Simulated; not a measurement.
# Sr2Ir (P1): convergence with ecutrho ratio

Aim: find how far ecutrho ratio must go before the results for Sr2Ir settle, at r2SCAN. This setting moves, with any that are tied to it; all else stays.

Program: an electronic-structure code. These are calculated values, not measurements. Logs are shortened: lines on timing, memory, paths and dates and some standing lists are left out, and cuts for length are marked.

### Step 1. The cell of the first run

The typed cell holds 3 atoms: a = 5.108 Å, b = 5.108 Å, c = 5.108 Å, α = 60.00°, β = 60.00°, γ = 60.00°.

The cell comes from a database or a generator and needn't be the stable form of this composition.

The cell isn't the ideal one: atoms moved at random, drawn with an rms of 0.05 Å.

### Step 2. With ecutrho ratio 4

Input file input.yaml:

```yaml
crystal:
  lattice:
    - [0.0, 3.61222778, 3.61222778]
    - [3.61222778, 0.0, 3.61222778]
    - [3.61222778, 3.61222778, 0.0]
  atoms:
    - { symbol: Ir, position: [-0.010796, 0.007255, -0.004718] }
    - { symbol: Sr, position: [0.249767, 0.261101, 0.240607] }
    - { symbol: Sr, position: [0.75607, 0.744827, 0.746998] }
hamiltonian:
  xc: r2scan
  pseudopotentials: { kind: paw }
kpoints:
  mp_grid: { grid: [5, 5, 5] }
scf:
  occupations: { method: gaussian, width: 0.1 }
output:
  forces: true
  stress: true
  eigenvalues: true
basis:
  ecutrho_ratio: 4
```

Potentials or basis: built-in PAW.

Run with:

```console
$ dft run input.yaml --threads 2 --pin off --max-ram 5632MiB --backend cpu --events-out ev --progress --plain --runs-dir out
```

What it wrote:

```text
Warning: RAYON_NUM_THREADS=2 ignored (pool sized by the plan → 2); use --threads N
Engine: dft, aarch64-unknown-linux-gnu
Pseudopotentials: kind: paw
Pseudopotential: Ir, paw, valence charge 17, recommended cutoff 500 eV (meta_gga), Ir.paw
Pseudopotential: Sr, paw, valence charge 10, recommended cutoff 500 eV (meta_gga), Sr.paw
Functional definition: r2SCAN
  parameter k0 = 0.174
  parameter k1 = 0.065
  parameter a1 = 4.9479
  exchange = r2scan_x(k0 = k0, k1 = k1, a1 = a1)
  correlation = r2scan_c
Crystal: 3 atoms, lattice volume = 94.266 Å³
Basis set: ecut = 500 eV, 2421 PW (Γ), exchange–correlation on 160×160×160 points (64 copies of the dense FFT grid, shifted against one another)
Bands: 23, of which v1, the nominal top of the filled ones, is band 19 counted from 1 (18 counted from 0)
Symmetry: 1 space group operations
Space group: P1 (ITA 1), of the structure as read, at distance tolerance 4.6e-5 Å
k-points: 63 of 125 (time reversal used)
Non-local potential: Ir, projectors of the file, l = 0: 3, l = 1: 2, l = 2: 2, l = 3: 1
Non-local potential: Sr, projectors of the file, l = 0: 3, l = 1: 2, l = 2: 2
PAW form: soft (Blöchl's): semilocal exchange-correlation on the pseudo side does not see the compensation charge
PAW frozen core: Ir, regenerated for the run's functional (the file was generated under x = pbe(κ = 0.804, μ = 0.2195149727645171), c = pbe(β = 0.06672455060314922))
PAW frozen core: Sr, regenerated for the run's functional (the file was generated under x = pbe(κ = 0.804, μ = 0.2195149727645171), c = pbe(β = 0.06672455060314922))
PAW one-centre angular grid: Ir, 590 points (default); XC on 160 Gauss nodes
PAW one-centre angular grid: Sr, 302 points (default); XC on 160 Gauss nodes
Initial density: superposition of atomic densities (neutral atoms: chi_scale 0, normalization atom), corrected by the library's trained network
Initial wavefunctions: pseudopotential atomic-orbital guess
[... 9 lines left out ...]
SCF iter   8: F=-19059.274786 eV  HF=-19059.274786 eV  |F-HF|=2.74e-8  |Δ(HF+E_count)|=   1.61e-6  Δρ=4.53e-6  dr2=3.05e-8  dr2_τ=2.56e-9  ethr=2.70e-10  ⟨swp⟩=6.4  Hψ=8581  notcnv=0
SCF 1 converged in 8 iterations: F = -19059.274786 eV  dr2 = 3.05e-8
SCF converged after 8 iterations
Free energy (F): -19059.274786 eV
Harris-Foulkes:  -19059.274786 eV  (|F-HF|=2.74e-8)
Internal energy: -19059.256594 eV  (E = F + TS)
E sigma→0 (E₀):  -19059.265690 eV
Entropy (-TS):   -0.018193 eV (-6.064 meV/atom)
Fermi energy:    9.290995 eV
--- Per-component energies (eV) ---
  E_band       = -513.240371
  E_kinetic    = 1117.600996
  E_local      = -3659.486986  (includes V_loc(G=0)·N_el)
  E_nonlocal   = 480.993303
  E_hartree    = 1259.961778
  E_xc         = -581.173337
  E_vxc        = -687.816105  (∫ρ·V_xc dr)
  E_paw        = -14682.181365  (= ΣΔE_a)
  E_vpaw       = -324.757830  (= ΣTr[D̂ρ^β])
  E_aug_tail   = -0.000014  (compensation charges beyond the density's cutoff)
  E_vtau       = 40.303173  (kinetic-family band-sum trace: ∫τ·v_τ [+ j·A + Jᵃ·Aᵃ] dr)
  E_ewald      = -2994.362001
  E_core_change = -0.608967  (= ΣΔE_core)
  E_smearing   = -0.018193  (= −TS)
  E_closure    = 0.000000  (closes the sum)
  Σ components = -19059.274786   (vs F -19059.274786, Δ=0.00e0)
--- Forces (eV/Å), atoms counted from 1 ---
  atom   1  Ir    -0.07574142     0.15812707     0.11440138
  atom   2  Sr    -0.06067092     0.05036738    -0.16480611
  atom   3  Sr     0.13639806    -0.20846472     0.05042862
  max |Σ_I F_I| component: 2.97e-5 eV/Å
--- Stress (GPa, compression-positive) ---
       -0.112275      -0.086097       0.091492
       -0.086097      -0.115059      -0.055952
        0.091492      -0.055952      -0.117317
  P = ⅓ Tr σ = -0.1149 GPa (-1.149 kbar)
--- Band table (eV; the first three rows and the last of 63) ---
  k-point 0: bands = ["-82.9270", "-39.2795", "-39.2664", "-39.2649", "-27.1771", "-27.0512", "-8.7883", "-8.7872", "-8.7836", "-8.3842", "-8.3833", "-8.3817", "4.6664", "7.5871", "7.5905", "8.1752", "8.1770", "8.1837", "9.9883", "9.9894", "9.9919", "12.8086", "12.8159"]
  k-point 1: bands = ["-82.9270", "-39.2795", "-39.2664", "-39.2651", "-27.1643", "-27.0629", "-8.7555", "-8.7540", "-8.7489", "-8.4447", "-8.4246", "-8.4232", "5.1141", "7.6687", "7.6845", "8.0124", "8.1221", "8.1226", "9.5029", "10.3273", "10.3643", "12.8523", "12.8704"]
  k-point 2: bands = ["-82.9270", "-39.2796", "-39.2664", "-39.2653", "-27.1322", "-27.0931", "-8.6817", "-8.6666", "-8.6582", "-8.5622", "-8.5265", "-8.5226", "6.0627", "7.7923", "7.8427", "7.8644", "8.0372", "8.0405", "8.7563", "11.0046", "11.1083", "13.1663", "13.2273"]
  k-point 62: bands = ["-82.9270", "-39.2796", "-39.2666", "-39.2652", "-27.1170", "-27.1073", "-8.8377", "-8.7207", "-8.6862", "-8.5074", "-8.5006", "-8.3734", "6.4500", "7.6369", "7.7574", "7.8456", "7.9414", "8.0080", "9.3022", "10.6025", "11.4461", "12.2183", "13.1375"]
```

Wall time 19 s (2 threads of Arm Neoverse V1, shared host); peak memory 0.62 GiB.

What came out:

| Property | Result |
| --- | --- |
| Free energy | -19059.2748 eV |
| Pressure | -0.1 GPa |
| Largest force | 0.254 eV/Å |
| Band gap on the k mesh | none (metal or under the smearing width) |

### Step 3. With ecutrho ratio 5

input.yaml, as its differences from that of step 2:

```diff
@@ -21,2 +21,2 @@
 basis:
-  ecutrho_ratio: 4
+  ecutrho_ratio: 5
```

Potentials or basis: built-in PAW.

Run with:

```console
$ dft run input.yaml --threads 2 --pin off --max-ram 5632MiB --backend cpu --events-out ev --progress --plain --runs-dir out
```

Run time: 21 s. Hardware: 2 threads of Arm Neoverse V1, shared host; peak memory 0.74 GiB.

Results:

```yaml
Free_energy: -19059.2748 eV
Pressure: -0.1 GPa
Largest_force: 0.254 eV/Å
Band_gap_on_the_k_mesh: none (metal or under the smearing width)
```

### Step 4. With ecutrho ratio 6

input.yaml, as its differences from that of step 3:

```diff
@@ -21,2 +21,2 @@
 basis:
-  ecutrho_ratio: 5
+  ecutrho_ratio: 6
```

Run with:

```console
$ dft run input.yaml --threads 2 --pin off --max-ram 5632MiB --backend cpu --events-out ev --progress --plain --runs-dir out
```

Run time: 22 s. Hardware: 2 threads of Arm Neoverse V1, shared host; peak memory 0.84 GiB.

What came out:

- Free energy: -19059.2748 eV
- Pressure: -0.1 GPa
- Largest force: 0.254 eV/Å
- Band gap on the k mesh: none (metal or under the smearing width)

### Step 5. With ecutrho ratio 8

input.yaml, as its differences from that of step 4:

```diff
@@ -21,2 +21,2 @@
 basis:
-  ecutrho_ratio: 6
+  ecutrho_ratio: 8
```

Run with:

```console
$ dft run input.yaml --threads 2 --pin off --max-ram 5632MiB --backend cpu --events-out ev --progress --plain --runs-dir out
```

Wall time 25 s (2 threads of Arm Neoverse V1, shared host); peak memory 1.1 GiB.

Results (log left out):

```
Free energy            : -19059.2748 eV
Pressure               : -0.1 GPa
Largest force          : 0.254 eV/Å
Band gap on the k mesh : none (metal or under the smearing width)
```

### Step 6. With ecutrho ratio 10

input.yaml, as its differences from that of step 5:

```diff
@@ -21,2 +21,2 @@
 basis:
-  ecutrho_ratio: 8
+  ecutrho_ratio: 10
```

Potentials or basis: built-in PAW.

Run with:

```console
$ dft run input.yaml --threads 2 --pin off --max-ram 5632MiB --backend cpu --events-out ev --progress --plain --runs-dir out
```

Wall time 28 s (2 threads of Arm Neoverse V1, shared host); peak memory 1.3 GiB.

It converged, with:

```yaml
Free_energy: -19059.2748 eV
Pressure: -0.1 GPa
Largest_force: 0.254 eV/Å
Band_gap_on_the_k_mesh: none (metal or under the smearing width)
```

### Step 7. With ecutrho ratio 12

input.yaml, as its differences from that of step 6:

```diff
@@ -21,2 +21,2 @@
 basis:
-  ecutrho_ratio: 10
+  ecutrho_ratio: 12
```

Run with:

```console
$ dft run input.yaml --threads 2 --pin off --max-ram 5632MiB --backend cpu --events-out ev --progress --plain --runs-dir out
```

Run time: 36 s. Hardware: 2 threads of Arm Neoverse V1, shared host; peak memory 2 GiB.

The run converged. Its results:

- Free energy: -19059.2748 eV
- Pressure: -0.1 GPa
- Largest force: 0.254 eV/Å
- Band gap on the k mesh: none (metal or under the smearing width)

### Step 8. Result

```
ecutrho ratio  energy less the tightest run, at zero smearing (meV/atom)  SCF cycles  CPU time (s)  peak memory (GiB)
            4                                                       0.00           8            38               0.62
            5                                                       0.00           8            41               0.74
            6                                                       0.00           8            43               0.84
            8                                                       0.00           8            50                1.1
           10                                                       0.00           8            55                1.3
           12                                                       0.00           8            72                  2
```

Against the tightest run, the energy stays within 1 meV/atom from 4 on. The tightest run that finished is the yardstick and may itself not be fully converged.

Caveats: the PAW data sets come from PBE, with cores solved anew for the run's functional, which leaves a small shift of forces and pressure.
